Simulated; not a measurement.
# Ge: Ta on a Ge site

Aim: put Ta on a Ge site into a supercell of Ge (Fd-3m host), relax it, and see where its spin, its levels and any extra charge sit.

Computed with an electronic-structure code (DFT PBE, scalar-relativistic, plane waves, PAW, unless a step's input says otherwise).

### 1 The structure to begin with

The structure is cubic, space group Fd-3m (No. 227). Conventional cell: a = 5.658 Å, b = 5.658 Å, c = 5.658 Å, α = 90.00°, β = 90.00°, γ = 90.00°. Ge (site symmetry -43m) has 4 Ge at 2.45 Å in its first shell of neighbours.

Structure file:

```xyz
54
Lattice="0.0000 8.4867 8.4867 8.4867 0.0000 8.4867 8.4867 8.4867 0.0000" Properties=species:S:1:pos:R:3 pbc="T T T"
Ge    0.0000    0.0000    0.0000
Ge    2.8289    2.8289    0.0000
Ge    5.6578    5.6578    0.0000
Ge    2.8289    0.0000    2.8289
Ge    5.6578    2.8289    2.8289
Ge    8.4867    5.6578    2.8289
Ge    5.6578    0.0000    5.6578
Ge    8.4867    2.8289    5.6578
Ge   11.3156    5.6578    5.6578
Ge    0.0000    2.8289    2.8289
Ge    2.8289    5.6578    2.8289
Ge    5.6578    8.4867    2.8289
Ge    2.8289    2.8289    5.6578
Ge    5.6578    5.6578    5.6578
Ge    8.4867    8.4867    5.6578
Ge    5.6578    2.8289    8.4867
Ge    8.4867    5.6578    8.4867
Ge   11.3156    8.4867    8.4867
Ge    0.0000    5.6578    5.6578
Ge    2.8289    8.4867    5.6578
Ge    5.6578   11.3156    5.6578
Ge    2.8289    5.6578    8.4867
Ge    5.6578    8.4867    8.4867
Ge    8.4867   11.3156    8.4867
Ge    5.6578    5.6578   11.3156
Ge    8.4867    8.4867   11.3156
Ge   11.3156   11.3156   11.3156
Ge    1.4144    1.4144    1.4144
Ge    4.2434    4.2434    1.4144
Ge    7.0723    7.0723    1.4144
Ge    4.2434    1.4144    4.2434
Ge    7.0723    4.2434    4.2434
Ge    9.9012    7.0723    4.2434
Ge    7.0723    1.4144    7.0723
Ge    9.9012    4.2434    7.0723
Ge   12.7301    7.0723    7.0723
Ge    1.4144    4.2434    4.2434
Ge    4.2434    7.0723    4.2434
Ge    7.0723    9.9012    4.2434
Ge    4.2434    4.2434    7.0723
Ge    7.0723    7.0723    7.0723
Ge    9.9012    9.9012    7.0723
Ge    7.0723    4.2434    9.9012
Ge    9.9012    7.0723    9.9012
Ge   12.7301    9.9012    9.9012
Ge    1.4144    7.0723    7.0723
Ge    4.2434    9.9012    7.0723
Ge    7.0723   12.7301    7.0723
Ge    4.2434    7.0723    9.9012
Ge    7.0723    9.9012    9.9012
Ge    9.9012   12.7301    9.9012
Ge    7.0723    7.0723   12.7301
Ge    9.9012    9.9012   12.7301
Ge   12.7301   12.7301   12.7301
```

The runs take a perfect supercell of 54 atoms; the defect goes to fractional position (0.000, 0.000, 0.000).

### 2 The perfect supercell

input.yaml reads:

```yaml
crystal:
  lattice:
    - [0.0, 8.48673, 8.48673]
    - [8.48673, 0.0, 8.48673]
    - [8.48673, 8.48673, 0.0]
  atoms:
    - { symbol: Ge, position: [0.0, 0.0, 0.0] }
    - { symbol: Ge, position: [0.0, 0.0, 0.333333] }
    - { symbol: Ge, position: [0.0, 0.0, 0.666667] }
    - { symbol: Ge, position: [0.0, 0.333333, 0.0] }
    - { symbol: Ge, position: [0.0, 0.333333, 0.333333] }
    - { symbol: Ge, position: [0.0, 0.333333, 0.666667] }
    - { symbol: Ge, position: [0.0, 0.666667, 0.0] }
    - { symbol: Ge, position: [0.0, 0.666667, 0.333333] }
    - { symbol: Ge, position: [0.0, 0.666667, 0.666667] }
    - { symbol: Ge, position: [0.333333, 0.0, 0.0] }
    - { symbol: Ge, position: [0.333333, 0.0, 0.333333] }
    - { symbol: Ge, position: [0.333333, 0.0, 0.666667] }
    - { symbol: Ge, position: [0.333333, 0.333333, 0.0] }
    - { symbol: Ge, position: [0.333333, 0.333333, 0.333333] }
    - { symbol: Ge, position: [0.333333, 0.333333, 0.666667] }
    - { symbol: Ge, position: [0.333333, 0.666667, 0.0] }
    - { symbol: Ge, position: [0.333333, 0.666667, 0.333333] }
    - { symbol: Ge, position: [0.333333, 0.666667, 0.666667] }
    - { symbol: Ge, position: [0.666667, 0.0, 0.0] }
    - { symbol: Ge, position: [0.666667, 0.0, 0.333333] }
    - { symbol: Ge, position: [0.666667, 0.0, 0.666667] }
    - { symbol: Ge, position: [0.666667, 0.333333, 0.0] }
    - { symbol: Ge, position: [0.666667, 0.333333, 0.333333] }
    - { symbol: Ge, position: [0.666667, 0.333333, 0.666667] }
    - { symbol: Ge, position: [0.666667, 0.666667, 0.0] }
    - { symbol: Ge, position: [0.666667, 0.666667, 0.333333] }
    - { symbol: Ge, position: [0.666667, 0.666667, 0.666667] }
    - { symbol: Ge, position: [0.083333, 0.083333, 0.083333] }
    - { symbol: Ge, position: [0.083333, 0.083333, 0.416667] }
    - { symbol: Ge, position: [0.083333, 0.083333, 0.75] }
    - { symbol: Ge, position: [0.083333, 0.416667, 0.083333] }
    - { symbol: Ge, position: [0.083333, 0.416667, 0.416667] }
    - { symbol: Ge, position: [0.083333, 0.416667, 0.75] }
    - { symbol: Ge, position: [0.083333, 0.75, 0.083333] }
    - { symbol: Ge, position: [0.083333, 0.75, 0.416667] }
    - { symbol: Ge, position: [0.083333, 0.75, 0.75] }
    - { symbol: Ge, position: [0.416667, 0.083333, 0.083333] }
    - { symbol: Ge, position: [0.416667, 0.083333, 0.416667] }
    - { symbol: Ge, position: [0.416667, 0.083333, 0.75] }
    - { symbol: Ge, position: [0.416667, 0.416667, 0.083333] }
    - { symbol: Ge, position: [0.416667, 0.416667, 0.416667] }
    - { symbol: Ge, position: [0.416667, 0.416667, 0.75] }
    - { symbol: Ge, position: [0.416667, 0.75, 0.083333] }
    - { symbol: Ge, position: [0.416667, 0.75, 0.416667] }
    - { symbol: Ge, position: [0.416667, 0.75, 0.75] }
    - { symbol: Ge, position: [0.75, 0.083333, 0.083333] }
    - { symbol: Ge, position: [0.75, 0.083333, 0.416667] }
    - { symbol: Ge, position: [0.75, 0.083333, 0.75] }
    - { symbol: Ge, position: [0.75, 0.416667, 0.083333] }
    - { symbol: Ge, position: [0.75, 0.416667, 0.416667] }
    - { symbol: Ge, position: [0.75, 0.416667, 0.75] }
    - { symbol: Ge, position: [0.75, 0.75, 0.083333] }
    - { symbol: Ge, position: [0.75, 0.75, 0.416667] }
    - { symbol: Ge, position: [0.75, 0.75, 0.75] }
basis:
  ecutwfc: 420
  fft_grid_basis: typed
kpoints:
  mp_grid: { grid: [1, 1, 1] }
hamiltonian:
  xc: pbe
  pseudopotentials: { kind: paw }
scf:
  occupations: { method: gaussian, width: 0.05 }
output:
  forces: true
  stress: false
  eigenvalues: true
  bader: false
  write_density: true
  volumetric_format: npy
```

On the command line:

```sh
> dft run input.yaml --threads 8 --pin off --max-ram 16384MiB --backend cpu --events-out ev --progress --plain --runs-dir out
```

What it wrote, cut to the lines that bear on the results:

```text
Warning: the atoms were moved onto the symmetric positions of the space group found under crystal.symmetry.tolerance 1.0e-5 (fractional; no operation is sought that the atoms, as they stand in a round, miss by more than twice it, and no atom is moved by as much as it), and the run uses [...]
Warning: RAYON_NUM_THREADS=8 ignored (pool sized by the plan → 8); use --threads N
[...]
Pseudopotentials: kind: paw
Pseudopotential: Ge, paw, valence charge 14, recommended cutoff 420 eV (normal), Ge.paw
Functional definition: PBE
[...]
Crystal: 54 atoms, lattice volume = 1222.506 Å³
Basis set: ecut = 420 eV, 23973 PW (Γ), exchange–correlation on 162×162×162 points (8 copies of the dense FFT grid, shifted against one another)
Bands: 454, of which v1, the nominal top of the filled ones, is band 378 counted from 1 (377 counted from 0)
Symmetry: 1296 space group operations
[...]
SCF iter   7: F=-231907.569050 eV  HF=-231907.569050 eV  |F-HF|=1.16e-10  |Δ(HF+E_count)|=   1.80e-9  Δρ=7.04e-8  dr2=2.70e-11  ethr=1.00e-12  ⟨swp⟩=1.0  Hψ=959  notcnv=0
[...]
SCF converged after 7 iterations
Free energy (F): -231907.569050 eV
[...]
E sigma→0 (E₀):  -231907.531037 eV
Entropy (-TS):   -0.076025 eV (-1.408 meV/atom)
Fermi energy:    8.715950 eV
[...]
--- Forces (eV/Å), atoms counted from 1 ---
  atom   1  Ge    -0.00000000     0.00000000     0.00000000
  atom   2  Ge    -0.00000000     0.00000000     0.00000000
  atom   3  Ge    -0.00000000     0.00000000     0.00000000
  atom   4  Ge    -0.00000000     0.00000000     0.00000000
  atom   5  Ge    -0.00000000     0.00000000     0.00000000
  atom   6  Ge    -0.00000000     0.00000000     0.00000000
  atom   7  Ge    -0.00000000     0.00000000     0.00000000
  atom   8  Ge    -0.00000000     0.00000000     0.00000000
[...]
--- Band table (eV) ---
[...]
```

Wall time 6.3 s (8 threads of Arm Neoverse V2, shared host); peak memory 1.8 GiB.

### 3 Relaxing the defect cell

Atoms within 3.2 Å of the site are nudged at random by about 0.03 Å, and the nearest get small starting moments, so that symmetry and spin can break.

input.yaml, as its differences from that of step 2:

```diff
@@ -6,3 +6,3 @@
   atoms:
-    - { symbol: Ge, position: [0.0, 0.0, 0.0] }
+    - { symbol: Ta, position: [0.0029454528, -0.0016751148, 0.003699719], spin: 0.5 }
     - { symbol: Ge, position: [0.0, 0.0, 0.333333] }
@@ -33,5 +33,5 @@
     - { symbol: Ge, position: [0.666667, 0.666667, 0.666667] }
-    - { symbol: Ge, position: [0.083333, 0.083333, 0.083333] }
+    - { symbol: Ge, position: [0.0849146198, 0.0799193404, 0.0839587066], spin: 0.5 }
     - { symbol: Ge, position: [0.083333, 0.083333, 0.416667] }
-    - { symbol: Ge, position: [0.083333, 0.083333, 0.75] }
+    - { symbol: Ge, position: [0.0828193327, 0.0845576484, 0.7532067661], spin: 0.5 }
     - { symbol: Ge, position: [0.083333, 0.416667, 0.083333] }
@@ -39,3 +39,3 @@
     - { symbol: Ge, position: [0.083333, 0.416667, 0.75] }
-    - { symbol: Ge, position: [0.083333, 0.75, 0.083333] }
+    - { symbol: Ge, position: [0.0891122308, 0.7508278913, 0.0810932651], spin: 0.5 }
     - { symbol: Ge, position: [0.083333, 0.75, 0.416667] }
@@ -51,3 +51,3 @@
     - { symbol: Ge, position: [0.416667, 0.75, 0.75] }
-    - { symbol: Ge, position: [0.75, 0.083333, 0.083333] }
+    - { symbol: Ge, position: [0.7502843142, 0.0853656221, 0.0790699245], spin: 0.5 }
     - { symbol: Ge, position: [0.75, 0.083333, 0.416667] }
@@ -60,2 +60,4 @@
     - { symbol: Ge, position: [0.75, 0.75, 0.75] }
+magnetization:
+  spin_polarized: true
 basis:
@@ -73,5 +75,10 @@
   stress: false
-  eigenvalues: true
+  eigenvalues: false
   bader: false
-  write_density: true
+  write_density: false
   volumetric_format: npy
+  populations: true
+relax:
+  adjacent_minimum: "off"
+  max_steps: 30
+  f_tol: 0.05
```

On the command line:

```sh
> dft run input.yaml --threads 8 --pin off --max-ram 16384MiB --backend cpu --events-out ev --progress --plain --runs-dir out
```

What it wrote, cut to the lines that bear on the results:

```text
settings of this run that can trade accuracy for cost: output.eigenvalues: false. Do not mix this run's numbers with those of runs without the same settings; the input reference describes each key
Warning: RAYON_NUM_THREADS=8 ignored (pool sized by the plan → 8); use --threads N
[...]
[... 1 set-up line as earlier in the session ...]
Pseudopotential: Ta, paw, valence charge 13, recommended cutoff 420 eV (normal), Ta.paw
[...]
    45     Ge     14.1017     0.0120
    46     Ge     13.9691     0.0325
    47     Ge     13.9695     0.0324
    48     Ge     13.9689     0.0342
    49     Ge     13.9726     0.0189
    50     Ge     13.9694     0.0329
    51     Ge     13.9687     0.0341
    52     Ge     13.9689     0.0335
    53     Ge     13.9657     0.0143
  spilling = 0.001424 (of n_electrons = 755.000000)
settings of this run that can trade accuracy for cost: output.eigenvalues: false. Do not mix this run's numbers with those of runs without the same settings; the input reference describes each key
```

It took 64 s on 8 threads of Arm Neoverse V2, shared host; peak memory 3.1 GiB.

| step | energy from step 1 (eV) | largest force component (eV/Å) |
| --- | --- | --- |
| 1 | 0.000 | 0.934 |
| 2 | -0.146 | 0.212 |
| 3 | -0.158 | 0.021 |
| 4 | -0.158 | 0.021 |

(Continued in part 2 of 4.)
